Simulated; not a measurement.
# LiAl2Si2B2: a trial structure relaxed, part 3 of 4

Aim: relax a trial structure of LiAl2Si2B2 and see where it ends.

DFT PBE+D3(BJ), scalar-relativistic, plane waves, PAW. The steps go on from the part before.

## 4. Final relaxation

The end of the coarse run is made exact in the group found at a tolerance of 0.06 Å and reduced to its primitive cell.

File input.yaml:

```yaml
crystal:
  lattice:
    - [3.3269467294, 0.0, 0.0]
    - [-1.6634733647, 2.8812203847, 0.0]
    - [0.0, 0.0, 9.1151637137]
  atoms:
    - { symbol: Li, position: [0.0, 0.0, 0.2151863615] }
    - { symbol: Al, position: [0.6666666667, 0.3333333333, 0.0458010515] }
    - { symbol: Al, position: [0.0, 0.0, 0.6093475086] }
    - { symbol: Si, position: [0.3333333333, 0.6666666667, 0.8288929464] }
    - { symbol: Si, position: [0.3333333333, 0.6666666667, 0.3797040298] }
    - { symbol: B, position: [0.6666666667, 0.3333333333, 0.3054488963] }
    - { symbol: B, position: [0.0, 0.0, 0.924443136] }
basis:
  ecutwfc: 420
kpoints:
  mp_grid: { grid: [12, 12, 4] }
hamiltonian:
  xc: pbe
  dispersion: d3bj
scf:
  occupations: { method: gaussian, width: 0.1 }
output:
  forces: true
  stress: true
  eigenvalues: true
relax:
  adjacent_minimum: "off"
  f_tol: 0.01
  max_steps: 80
  cell: { stress_tol: 0.05 }
```

Started as:

```
dft run input.yaml --threads 1 --pin off --max-ram 2560MiB --backend cpu --events-out ev --progress --plain --runs-dir out
```

Log:

```text
Warning: RAYON_NUM_THREADS=1 ignored (pool sized by the plan → 1); use --threads N
[... 11 set-up lines as earlier in the session ...]
Crystal: 7 atoms, lattice volume = 87.375 Å³
Basis set: ecut = 420 eV, 1723 PW (Γ), exchange–correlation on 48×48×128 points (8 copies of the dense FFT grid, shifted against one another)
Bands: 19, of which v1, the nominal top of the filled ones, is band 12 counted from 1 (11 counted from 0)
[... 1 set-up line as earlier in the session ...]
Space group: P3m1 (ITA 156), of the structure as read, at distance tolerance 4.4e-5 Å
k-points: 69 of 576 (time reversal used)
[... 12 set-up lines as earlier in the session ...]
SCF iter   1: F=—  HF=-2864.129479 eV  |F-HF|=—  |Δ(HF+E_count)|=         —  Δρ=3.92e-3  dr2=1.74e-2  ethr=1.77e-3  ⟨swp⟩=6.9  Hψ=8371  notcnv=0  defer=3
preconditioner: auto → Kerker (q_TF=auto, 2.184 Å⁻¹)  [metal: Δε(μ)=0.032 eV  Ē_g=8.655 eV  σ=0.100 eV  W_gap=0.17  n_scr=12 (ndim 8)  ℏωp=18.2 eV  f_vac=0.000  D(μ)=1.81/eV (n_scr^D=4)]
SCF iter   2: F=—  HF=-2864.127467 eV  |F-HF|=—  |Δ(HF+E_count)|=   2.01e-3  Δρ=2.10e-3  dr2=4.54e-3  ethr=7.56e-5  ⟨swp⟩=1.0  Hψ=1863  notcnv=0  defer=3
SCF iter   3: F=—  HF=-2864.127092 eV  |F-HF|=—  |Δ(HF+E_count)|=   3.75e-4  Δρ=5.24e-4  dr2=5.13e-4  ethr=1.97e-5  ⟨swp⟩=1.9  Hψ=1751  notcnv=0  defer=3
SCF iter   4: F=—  HF=-2864.127044 eV  |F-HF|=—  |Δ(HF+E_count)|=   4.84e-5  Δρ=9.73e-5  dr2=3.44e-5  ethr=2.23e-6  ⟨swp⟩=1.9  Hψ=1632  notcnv=0  defer=3
SCF iter   5: F=—  HF=-2864.127070 eV  |F-HF|=—  |Δ(HF+E_count)|=   2.61e-5  Δρ=2.71e-5  dr2=2.62e-6  ethr=1.49e-7  ⟨swp⟩=2.0  Hψ=1697  notcnv=0  defer=3
SCF iter   6: F=—  HF=-2864.127069 eV  |F-HF|=—  |Δ(HF+E_count)|=   4.15e-7  Δρ=7.46e-6  dr2=1.34e-7  ethr=1.14e-8  ⟨swp⟩=2.3  Hψ=1616  notcnv=0  defer=3
SCF iter   7: F=-2864.127069 eV  HF=-2864.127069 eV  |F-HF|=2.68e-9  |Δ(HF+E_count)|=   1.27e-8  Δρ=1.50e-6  dr2=4.76e-9  ethr=4.35e-10  ⟨swp⟩=8.4  Hψ=5662  notcnv=0
SCF 1 converged in 7 iterations: F = -2864.127069 eV  dr2 = 4.76e-9
relax step   1: F+E_penalty+E_count = -2864.12706937 eV  Δ(F+E_penalty+E_count) = +0.000e0 eV  max|allowed force component| = 1.092e-1 eV/Å  Δτ_max = 0.0000 Å  P = +0.103 GPa  Ω = 87.375 Å³  (7 SCF iters, dr2 threshold 1.00e-7 eV, accepted)
Crystal: 7 atoms, lattice volume = 87.006 Å³
Initial density: handed on by an earlier stage of this run
Initial wavefunctions: those handed on with the density
iter 1 solved again at ethr=2.27e-5 eV; its pass at ethr=3.10e-3 eV (dr2=5.23e-3 eV) is discarded
SCF iter   1: F=—  HF=-2864.134271 eV  |F-HF|=—  |Δ(HF+E_count)|=         —  Δρ=1.06e-3  dr2=5.36e-3  ethr=2.27e-5  ⟨swp⟩=1.8  Hψ=7712  notcnv=0
preconditioner: auto → Kerker (q_TF=auto, 2.186 Å⁻¹)  [metal: Δε(μ)=0.022 eV  Ē_g=8.681 eV  σ=0.100 eV  W_gap=0.13  n_scr=12 (ndim 8)  ℏωp=18.2 eV  f_vac=0.000  D(μ)=1.89/eV (n_scr^D=4)]
SCF iter   2: F=—  HF=-2864.133800 eV  |F-HF|=—  |Δ(HF+E_count)|=   4.71e-4  Δρ=6.10e-4  dr2=2.10e-3  ethr=2.27e-5  ⟨swp⟩=1.0  Hψ=1311  notcnv=0
SCF iter   3: F=—  HF=-2864.133497 eV  |F-HF|=—  |Δ(HF+E_count)|=   3.03e-4  Δρ=1.16e-4  dr2=7.27e-5  ethr=9.15e-6  ⟨swp⟩=1.2  Hψ=1328  notcnv=0
SCF iter   4: F=—  HF=-2864.133503 eV  |F-HF|=—  |Δ(HF+E_count)|=   6.39e-6  Δρ=4.11e-5  dr2=4.89e-6  ethr=3.16e-7  ⟨swp⟩=2.0  Hψ=1596  notcnv=0
SCF iter   5: F=-2864.133502 eV  HF=-2864.133502 eV  |F-HF|=5.09e-8  |Δ(HF+E_count)|=   8.25e-7  Δρ=8.07e-6  dr2=1.06e-7  ethr=3.04e-9  ⟨swp⟩=6.3  Hψ=6357  notcnv=0
SCF 2 converged in 5 iterations: F = -2864.133502 eV  dr2 = 1.06e-7
relax step   2: F+E_penalty+E_count = -2864.13350217 eV  Δ(F+E_penalty+E_count) = -6.433e-3 eV  max|allowed force component| = 1.419e-1 eV/Å  Δτ_max = 0.0138 Å  P = +0.335 GPa  Ω = 87.006 Å³  energy of the carried Pulay correction = +1.889e-4 eV  (5 SCF iters, dr2 threshold 7.00e-7 eV, accepted)
Crystal: 7 atoms, lattice volume = 87.106 Å³
Basis set: ecut = 420 eV, 1709 PW (Γ), exchange–correlation on 48×48×128 points (8 copies of the dense FFT grid, shifted against one another)
iter 1 solved again at ethr=1.98e-5 eV; its pass at ethr=3.10e-3 eV (dr2=4.55e-3 eV) is discarded
SCF iter   1: F=—  HF=-2864.137458 eV  |F-HF|=—  |Δ(HF+E_count)|=         —  Δρ=1.78e-3  dr2=4.63e-3  ethr=1.98e-5  ⟨swp⟩=1.5  Hψ=8247  notcnv=0
preconditioner: auto → Kerker (q_TF=auto, 2.185 Å⁻¹)  [metal: Δε(μ)=0.009 eV  Ē_g=8.666 eV  σ=0.100 eV  W_gap=0.05  n_scr=12 (ndim 8)  ℏωp=18.2 eV  f_vac=0.000  D(μ)=1.65/eV (n_scr^D=4)]
SCF iter   2: F=—  HF=-2864.136529 eV  |F-HF|=—  |Δ(HF+E_count)|=   9.29e-4  Δρ=8.79e-4  dr2=1.07e-3  ethr=1.98e-5  ⟨swp⟩=1.1  Hψ=1339  notcnv=0
SCF iter   3: F=—  HF=-2864.136266 eV  |F-HF|=—  |Δ(HF+E_count)|=   2.64e-4  Δρ=1.48e-4  dr2=3.03e-5  ethr=4.67e-6  ⟨swp⟩=2.5  Hψ=1982  notcnv=0
SCF iter   4: F=—  HF=-2864.136273 eV  |F-HF|=—  |Δ(HF+E_count)|=   7.07e-6  Δρ=2.49e-5  dr2=8.18e-7  ethr=1.32e-7  ⟨swp⟩=2.6  Hψ=2035  notcnv=0
SCF iter   5: F=-2864.136273 eV  HF=-2864.136273 eV  |F-HF|=1.62e-8  |Δ(HF+E_count)|=   1.60e-7  Δρ=4.52e-6  dr2=3.23e-8  ethr=3.04e-9  ⟨swp⟩=5.5  Hψ=5981  notcnv=0
SCF 3 converged in 5 iterations: F = -2864.136273 eV  dr2 = 3.23e-8
relax step   3: F+E_penalty+E_count = -2864.13627251 eV  Δ(F+E_penalty+E_count) = -2.770e-3 eV  max|allowed force component| = 6.595e-2 eV/Å  Δτ_max = 0.0247 Å  P = -0.119 GPa  Ω = 87.106 Å³  energy of the carried Pulay correction = +1.375e-4 eV  (5 SCF iters, dr2 threshold 7.00e-7 eV, accepted)
Crystal: 7 atoms, lattice volume = 87.207 Å³
iter 1 solved again at ethr=1.00e-5 eV; its pass at ethr=3.10e-3 eV (dr2=2.30e-3 eV) is discarded
SCF iter   1: F=—  HF=-2864.137397 eV  |F-HF|=—  |Δ(HF+E_count)|=         —  Δρ=8.30e-4  dr2=2.36e-3  ethr=1.00e-5  ⟨swp⟩=2.0  Hψ=7542  notcnv=0
preconditioner: auto → Kerker (q_TF=auto, 2.185 Å⁻¹)  [metal: Δε(μ)=0.029 eV  Ē_g=8.670 eV  σ=0.100 eV  W_gap=0.16  n_scr=12 (ndim 8)  ℏωp=18.2 eV  f_vac=0.000  D(μ)=1.80/eV (n_scr^D=4)]
SCF iter   2: F=—  HF=-2864.137159 eV  |F-HF|=—  |Δ(HF+E_count)|=   2.38e-4  Δρ=4.38e-4  dr2=6.86e-4  ethr=1.00e-5  ⟨swp⟩=1.0  Hψ=1311  notcnv=0
SCF iter   3: F=—  HF=-2864.137068 eV  |F-HF|=—  |Δ(HF+E_count)|=   9.19e-5  Δρ=5.81e-5  dr2=1.01e-5  ethr=2.98e-6  ⟨swp⟩=1.4  Hψ=1377  notcnv=0
SCF iter   4: F=—  HF=-2864.137080 eV  |F-HF|=—  |Δ(HF+E_count)|=   1.24e-5  Δρ=2.04e-5  dr2=4.34e-7  ethr=4.40e-8  ⟨swp⟩=2.3  Hψ=1734  notcnv=0
SCF iter   5: F=-2864.137080 eV  HF=-2864.137080 eV  |F-HF|=2.63e-8  |Δ(HF+E_count)|=   2.33e-8  Δρ=3.16e-6  dr2=3.37e-8  ethr=1.18e-9  ⟨swp⟩=5.3  Hψ=5573  notcnv=0
SCF 4 converged in 5 iterations: F = -2864.137080 eV  dr2 = 3.37e-8
relax step   4: F+E_penalty+E_count = -2864.13707999 eV  Δ(F+E_penalty+E_count) = -8.075e-4 eV  max|allowed force component| = 2.478e-2 eV/Å  Δτ_max = 0.0126 Å  P = -0.111 GPa  Ω = 87.207 Å³  energy of the carried Pulay correction = +8.563e-5 eV  (5 SCF iters, dr2 threshold 2.72e-7 eV, accepted)
Crystal: 7 atoms, lattice volume = 87.087 Å³
iter 1 solved again at ethr=8.57e-7 eV; its pass at ethr=3.10e-3 eV (dr2=1.97e-4 eV) is discarded
SCF iter   1: F=—  HF=-2864.137283 eV  |F-HF|=—  |Δ(HF+E_count)|=         —  Δρ=2.21e-4  dr2=1.98e-4  ethr=8.57e-7  ⟨swp⟩=1.1  Hψ=6988  notcnv=0
preconditioner: auto → Kerker (q_TF=auto, 2.185 Å⁻¹)  [metal: Δε(μ)=0.023 eV  Ē_g=8.676 eV  σ=0.100 eV  W_gap=0.13  n_scr=12 (ndim 8)  ℏωp=18.2 eV  f_vac=0.000  D(μ)=1.78/eV (n_scr^D=4)]
SCF iter   2: F=—  HF=-2864.137259 eV  |F-HF|=—  |Δ(HF+E_count)|=   2.35e-5  Δρ=1.13e-4  dr2=5.65e-5  ethr=8.57e-7  ⟨swp⟩=1.0  Hψ=1311  notcnv=0
SCF iter   3: F=—  HF=-2864.137267 eV  |F-HF|=—  |Δ(HF+E_count)|=   7.69e-6  Δρ=1.98e-5  dr2=1.29e-6  ethr=2.46e-7  ⟨swp⟩=1.2  Hψ=1359  notcnv=0
SCF iter   4: F=—  HF=-2864.137267 eV  |F-HF|=—  |Δ(HF+E_count)|=   5.15e-7  Δρ=5.22e-6  dr2=4.99e-8  ethr=5.62e-9  ⟨swp⟩=2.4  Hψ=1775  notcnv=0
SCF iter   5: F=-2864.137267 eV  HF=-2864.137267 eV  |F-HF|=7.04e-10  |Δ(HF+E_count)|=   3.26e-9  Δρ=8.89e-7  dr2=1.40e-9  ethr=1.97e-10  ⟨swp⟩=4.5  Hψ=4221  notcnv=0
SCF 5 converged in 5 iterations: F = -2864.137267 eV  dr2 = 1.40e-9
relax step   5: F+E_penalty+E_count = -2864.13726663 eV  Δ(F+E_penalty+E_count) = -1.866e-4 eV  max|allowed force component| = 4.549e-3 eV/Å  Δτ_max = 0.0045 Å  P = +0.018 GPa  Ω = 87.087 Å³  energy of the carried Pulay correction = +1.474e-4 eV  (5 SCF iters, dr2 threshold 4.52e-8 eV, accepted)
Basis set: ecut = 420 eV, 1709 PW (Γ), exchange–correlation on 48×48×120 points (8 copies of the dense FFT grid, shifted against one another)
Initial wavefunctions: pseudopotential atomic-orbital guess (no wavefunctions were taken with the density)
iter 1 solved again at ethr=1.76e-7 eV; its pass at ethr=3.10e-3 eV (dr2=4.05e-5 eV) is discarded
SCF iter   1: F=—  HF=-2864.137226 eV  |F-HF|=—  |Δ(HF+E_count)|=         —  Δρ=3.32e-5  dr2=6.34e-8  ethr=1.76e-7  ⟨swp⟩=3.0  Hψ=11365  notcnv=0
SCF iter   2: F=—  HF=-2864.137244 eV  |F-HF|=—  |Δ(HF+E_count)|=   1.79e-5  Δρ=1.72e-5  dr2=1.75e-8  ethr=2.76e-10  ⟨swp⟩=2.0  Hψ=2118  notcnv=0
SCF iter   3: F=—  HF=-2864.137244 eV  |F-HF|=—  |Δ(HF+E_count)|=   6.62e-7  Δρ=2.04e-6  dr2=4.61e-10  ethr=7.61e-11  ⟨swp⟩=2.0  Hψ=2032  notcnv=0
SCF iter   4: F=-2864.137244 eV  HF=-2864.137244 eV  |F-HF|=9.32e-11  |Δ(HF+E_count)|=   6.66e-9  Δρ=3.38e-7  dr2=6.73e-11  ethr=1.00e-12  ⟨swp⟩=5.3  Hψ=5093  notcnv=0
SCF 6 converged in 4 iterations: F = -2864.137244 eV  dr2 = 6.73e-11
relax step   6: F+E_penalty+E_count = -2864.13724447 eV  Δ(F+E_penalty+E_count) = +2.216e-5 eV  max|allowed force component| = 4.401e-3 eV/Å  Δτ_max = 0.0000 Å  P = +0.017 GPa  Ω = 87.087 Å³  stress off target by 5.23e-2 GPa  SCF on the basis re-selected at this cell (its energy is not comparable with the rows above)  (4 SCF iters)
basis re-selected at this cell: Δ(F+E_penalty+E_count) = +2.216e-5 eV, ΔP = -0.001 GPa vs the last step (what re-selecting the basis moved, of the pressure what is left beyond the Pulay correction that the steps carried, after the strain that the cell walked since its last selection, with what the two solves' SCF thresholds leave and, on support functions, any second-order correction that the steps lacked; it is no measure of the basis error at this ecutwfc). The dense FFT grid was sized anew with the basis: this SCF ran on 24×24×60 points, the steps before it on 24×24×64, so part of this shift can come from that change (see relax.cell in the input reference). This SCF's stress stands 5.23e-2 GPa from its target on what of the cell is left free (relax.cell.stress_tol is 5.00e-2 GPa) and its largest allowed force component is 4.40e-3 eV/Å (relax.f_tol is 1.00e-2 eV/Å): not within both, so this SCF does not close the relaxation
Crystal: 7 atoms, lattice volume = 87.121 Å³
iter 1 solved again at ethr=3.25e-7 eV; its pass at ethr=3.10e-3 eV (dr2=7.48e-5 eV) is discarded
SCF iter   1: F=—  HF=-2864.137238 eV  |F-HF|=—  |Δ(HF+E_count)|=         —  Δρ=1.79e-4  dr2=8.01e-5  ethr=3.25e-7  ⟨swp⟩=1.8  Hψ=7300  notcnv=0
preconditioner: auto → Kerker (q_TF=auto, 2.185 Å⁻¹)  [metal: Δε(μ)=0.018 eV  Ē_g=8.674 eV  σ=0.100 eV  W_gap=0.10  n_scr=12 (ndim 8)  ℏωp=18.2 eV  f_vac=0.000  D(μ)=1.76/eV (n_scr^D=4)]
SCF iter   2: F=—  HF=-2864.137239 eV  |F-HF|=—  |Δ(HF+E_count)|=   1.14e-6  Δρ=1.00e-4  dr2=2.68e-5  ethr=3.25e-7  ⟨swp⟩=1.0  Hψ=1311  notcnv=0
SCF iter   3: F=—  HF=-2864.137234 eV  |F-HF|=—  |Δ(HF+E_count)|=   5.40e-6  Δρ=1.18e-5  dr2=2.20e-7  ethr=1.16e-7  ⟨swp⟩=2.6  Hψ=1822  notcnv=0
SCF iter   4: F=—  HF=-2864.137230 eV  |F-HF|=—  |Δ(HF+E_count)|=   3.92e-6  Δρ=3.58e-6  dr2=2.06e-8  ethr=9.57e-10  ⟨swp⟩=2.3  Hψ=2063  notcnv=0
SCF iter   5: F=-2864.137230 eV  HF=-2864.137230 eV  |F-HF|=1.71e-10  |Δ(HF+E_count)|=   4.42e-9  Δρ=6.80e-7  dr2=6.57e-10  ethr=2.97e-11  ⟨swp⟩=4.2  Hψ=4052  notcnv=0
SCF 7 converged in 5 iterations: F = -2864.137230 eV  dr2 = 6.57e-10
relax step   7: F+E_penalty+E_count = -2864.13722995 eV  Δ(F+E_penalty+E_count) = +1.452e-5 eV  max|allowed force component| = 1.414e-2 eV/Å  Δτ_max = 0.0016 Å  P = -0.023 GPa  Ω = 87.121 Å³  energy of the carried Pulay correction = -1.836e-5 eV  (5 SCF iters, dr2 threshold 6.84e-9 eV, accepted)
Crystal: 7 atoms, lattice volume = 87.096 Å³
iter 1 solved again at ethr=2.91e-8 eV; its pass at ethr=3.10e-3 eV (dr2=6.70e-6 eV) is discarded
SCF iter   1: F=—  HF=-2864.137248 eV  |F-HF|=—  |Δ(HF+E_count)|=         —  Δρ=6.25e-5  dr2=7.05e-6  ethr=2.91e-8  ⟨swp⟩=2.4  Hψ=7674  notcnv=0
preconditioner: auto → Kerker (q_TF=auto, 2.185 Å⁻¹)  [metal: Δε(μ)=0.020 eV  Ē_g=8.676 eV  σ=0.100 eV  W_gap=0.11  n_scr=12 (ndim 8)  ℏωp=18.2 eV  f_vac=0.000  D(μ)=1.76/eV (n_scr^D=4)]
SCF iter   2: F=—  HF=-2864.137262 eV  |F-HF|=—  |Δ(HF+E_count)|=   1.36e-5  Δρ=3.54e-5  dr2=2.33e-6  ethr=2.91e-8  ⟨swp⟩=1.9  Hψ=1757  notcnv=0
SCF iter   3: F=—  HF=-2864.137261 eV  |F-HF|=—  |Δ(HF+E_count)|=   6.14e-7  Δρ=4.82e-6  dr2=4.44e-8  ethr=1.01e-8  ⟨swp⟩=2.6  Hψ=1867  notcnv=0
SCF iter   4: F=-2864.137261 eV  HF=-2864.137261 eV  |F-HF|=8.97e-10  |Δ(HF+E_count)|=   1.12e-8  Δρ=1.41e-6  dr2=2.53e-9  ethr=5.43e-11  ⟨swp⟩=4.1  Hψ=3954  notcnv=0
SCF 8 converged in 4 iterations: F = -2864.137261 eV  dr2 = 2.53e-9
relax step   8: F+E_penalty+E_count = -2864.13726119 eV  Δ(F+E_penalty+E_count) = -3.123e-5 eV  max|allowed force component| = 1.254e-3 eV/Å  Δτ_max = 0.0013 Å  P = -0.000 GPa  Ω = 87.096 Å³  energy of the carried Pulay correction = -5.209e-6 eV  (4 SCF iters, dr2 threshold 1.25e-8 eV, accepted)
iter 1 solved again at ethr=1.78e-7 eV; its pass at ethr=3.10e-3 eV (dr2=4.09e-5 eV) is discarded
SCF iter   1: F=—  HF=-2864.137249 eV  |F-HF|=—  |Δ(HF+E_count)|=         —  Δρ=3.47e-6  dr2=7.74e-9  ethr=1.78e-7  ⟨swp⟩=3.0  Hψ=11356  notcnv=0
eigensolver tolerance schedule: the retry pair's looser diagonalisation over-reported the residual by 5284.12 of it (diagonalisation noise at 0.43 of the residual, at the tolerance the schedule requests for it); recorded, not acted on — ethr = c·dr2/N_el stays at c = 1.0e-1
preconditioner: auto → Kerker (q_TF=auto, 2.185 Å⁻¹)  [metal: Δε(μ)=0.020 eV  Ē_g=8.675 eV  σ=0.100 eV  W_gap=0.11  n_scr=12 (ndim 8)  ℏωp=18.2 eV  f_vac=0.000  D(μ)=1.76/eV (n_scr^D=4)]
SCF iter   2: F=—  HF=-2864.137266 eV  |F-HF|=—  |Δ(HF+E_count)|=   1.71e-5  Δρ=1.53e-6  dr2=2.05e-9  ethr=3.36e-11  ⟨swp⟩=3.2  Hψ=2636  notcnv=0
SCF iter   3: F=—  HF=-2864.137266 eV  |F-HF|=—  |Δ(HF+E_count)|=  2.31e-10  Δρ=1.05e-6  dr2=1.08e-9  ethr=8.92e-12  ⟨swp⟩=1.0  Hψ=1311  notcnv=0
SCF iter   4: F=-2864.137266 eV  HF=-2864.137266 eV  |F-HF|=4.55e-13  |Δ(HF+E_count)|=  5.68e-11  Δρ=2.06e-7  dr2=3.31e-11  ethr=1.00e-12  ⟨swp⟩=3.8  Hψ=5594  notcnv=0
SCF 9 converged in 4 iterations: F = -2864.137266 eV  dr2 = 3.31e-11
relax step   9: F+E_penalty+E_count = -2864.13726561 eV  Δ(F+E_penalty+E_count) = -4.429e-6 eV  max|allowed force component| = 1.243e-3 eV/Å  Δτ_max = 0.0000 Å  P = -0.000 GPa  Ω = 87.096 Å³  stress off target by 8.61e-4 GPa  SCF on the basis re-selected at this cell (its energy is not comparable with the rows above)  (4 SCF iters)
basis re-selected at this cell: Δ(F+E_penalty+E_count) = -4.429e-6 eV, ΔP = +0.000 GPa vs the last step (what re-selecting the basis moved, of the pressure what is left beyond the Pulay correction that the steps carried, after the strain that the cell walked since its last selection, with what the two solves' SCF thresholds leave and, on support functions, any second-order correction that the steps lacked; it is no measure of the basis error at this ecutwfc). This SCF's stress stands 8.61e-4 GPa from its target on what of the cell is left free (relax.cell.stress_tol is 5.00e-2 GPa) and its largest allowed force component is 1.24e-3 eV/Å (relax.f_tol is 1.00e-2 eV/Å): within both
SCF converged after 4 iterations
Free energy (F): -2864.137266 eV
Harris-Foulkes:  -2864.137266 eV  (|F-HF|=4.55e-13)
Internal energy: -2864.128442 eV  (E = F + TS)
E sigma→0 (E₀):  -2864.132854 eV
Entropy (-TS):   -0.008824 eV (-1.261 meV/atom)
Fermi energy:    8.508497 eV
--- Per-component energies (eV) ---
  E_band       = -8.005497
  E_kinetic    = 251.027090
  E_local      = -261.079697  (includes V_loc(G=0)·N_el)
  E_nonlocal   = 62.633023
  E_hartree    = 107.311457
  E_xc         = -267.409304
  E_vxc        = -245.047957  (∫ρ·V_xc dr)
  E_paw        = -2138.320595  (= ΣΔE_a)
  E_vpaw       = -30.160888  (= ΣTr[D̂ρ^β])
  E_aug_tail   = 0.000015  (compensation charges beyond the density's cutoff)
  E_ewald      = -616.055536
  E_disp       = -2.234895  (pairwise vdW)
  E_smearing   = -0.008824  (= −TS)
  E_closure    = 0.000000  (closes the sum)
  Σ components = -2864.137266   (vs F -2864.137266, Δ=0.00e0)
--- Forces (eV/Å), atoms counted from 1 ---
  atom   1  Li    -0.00000000     0.00000000    -0.00043252
  atom   2  Al     0.00000000    -0.00000000    -0.00024983
  atom   3  Al     0.00000000    -0.00000000    -0.00006146
  atom   4  Si    -0.00000000     0.00000000    -0.00039677
  atom   5  Si     0.00000000    -0.00000000     0.00124310
  atom   6  B      0.00000000     0.00000000    -0.00095818
  atom   7  B      0.00000000    -0.00000000     0.00085453
  max |Σ_I F_I| component: 1.12e-6 eV/Å
--- Stress (GPa, compression-positive) ---
        0.000112      -0.000000      -0.000000
       -0.000000       0.000112       0.000000
       -0.000000       0.000000      -0.000861
  P = ⅓ Tr σ = -0.0002 GPa (-0.002 kbar)
--- Band table (eV; the first three rows and the last of 69) ---
  k-point 0: bands = ["-36.9865", "-4.9820", "-3.4915", "-0.8026", "2.9369", "3.4200", "7.5481", "7.5481", "8.3350", "8.3350", "9.8386", "11.3555", "11.3555", "11.5263", "12.1717", "12.1717", "12.9646", "14.0009", "14.6632"]
  k-point 1: bands = ["-36.9865", "-4.9682", "-3.5516", "-0.5443", "1.8148", "4.8023", "7.5480", "7.5480", "8.3375", "8.3375", "8.4806", "11.3200", "11.3200", "12.1813", "12.1813", "12.6418", "13.1177", "14.0037", "14.8356"]
  k-point 2: bands = ["-36.9865", "-4.9537", "-3.6091", "-0.1643", "1.1028", "6.4361", "6.7445", "7.5479", "7.5479", "8.3400", "8.3400", "11.2868", "11.2868", "12.1885", "12.1885", "12.8671", "13.8759", "14.3244", "14.5510"]
  k-point 68: bands = ["-36.9783", "-0.2110", "-0.1629", "0.5771", "0.6067", "1.4166", "2.9035", "4.4102", "4.7470", "5.3704", "6.1656", "6.8152", "7.2683", "11.2250", "11.4105", "12.0187", "13.1798", "13.3291", "13.6481"]
--- Relaxed structure (7 steps of the walk, 7 accepted, 2 SCFs on fresh bases) ---
  F+E_penalty+E_count = -2864.13726561 eV   max|allowed force component| = 1.243e-3 eV/Å   (the final SCF, on the basis selected at the relaxed cell)
  cell:  # Å, volume = 87.0957 Å³
    - [3.3503811729282815, 3.0804638665410007e-33, -4.28528908501899e-18]
    - [-1.6751905864641408, 2.901515208116997, 2.1426445425094935e-18]
    - [-1.1740828677924259e-17, -1.2198193296799988e-33, 8.959374156035526]
  atoms:
    - { symbol: Li, position: [1.9024515516943516e-19, 1.8936994028992147e-33, 0.21572800730189953] }
    - { symbol: Al, position: [0.6666666666666667, 0.33333333333333337, 0.04542294652258122] }
    - { symbol: Al, position: [6.884492954421903e-21, -2.8747505673629626e-33, 0.6093671093972116] }
    - { symbol: Si, position: [0.33333333333333337, 0.6666666666666667, 0.8259759361897128] }
    - { symbol: Si, position: [0.33333333333333337, 0.6666666666666667, 0.38079076745505436] }
    - { symbol: B, position: [0.6666666666666667, 0.33333333333333337, 0.3062357154882076] }
    - { symbol: B, position: [3.0217190073464827e-19, 7.388950175007389e-34, 0.9253034477453328] }
```

Wall time 1.7 min (1 thread of Arm Neoverse V1, shared host); peak memory 0.39 GiB.

The steps of the relaxation:

| step | energy from step 1 (eV/cell) | largest force component (eV/Å) | pressure (GPa) | volume (Å³) |
| --- | --- | --- | --- | --- |
| 1 | 0.0000 | 0.1092 | 0.10 | 87.37 |
| 2 | -0.0064 | 0.1419 | 0.33 | 87.01 |
| 3 | -0.0092 | 0.0660 | -0.12 | 87.11 |
| 4 | -0.0100 | 0.0248 | -0.11 | 87.21 |
| 5 | -0.0102 | 0.0045 | 0.02 | 87.09 |
| 6 | -0.0102 | 0.0044 | 0.02 | 87.09 |
| 7 | -0.0102 | 0.0141 | -0.02 | 87.12 |
| 8 | -0.0102 | 0.0013 | 0.00 | 87.10 |
| 9 | -0.0102 | 0.0012 | 0.00 | 87.10 |

Step 1 is the start. Steps 6, 9 each repeat the geometry before them on a plane-wave basis chosen anew, so the energy can jump there without any move.

|  | before | after | change |
| --- | --- | --- | --- |
| a (Å) | 3.327 | 3.350 | +0.7 % |
| b (Å) | 3.327 | 3.350 | +0.7 % |
| c (Å) | 9.115 | 8.959 | -1.7 % |
| volume (Å³/atom) | 12.48 | 12.44 | -0.3 % |
| shortest distance (Å) | 2.037 | 2.046 | +0.5 % |
| space group (0.01 Å) | P3m1 | P3m1 | same |

The run keeps the 6 symmetry operations of the start, so it could not have lowered the symmetry.

(Continued in part 4 of 4.)
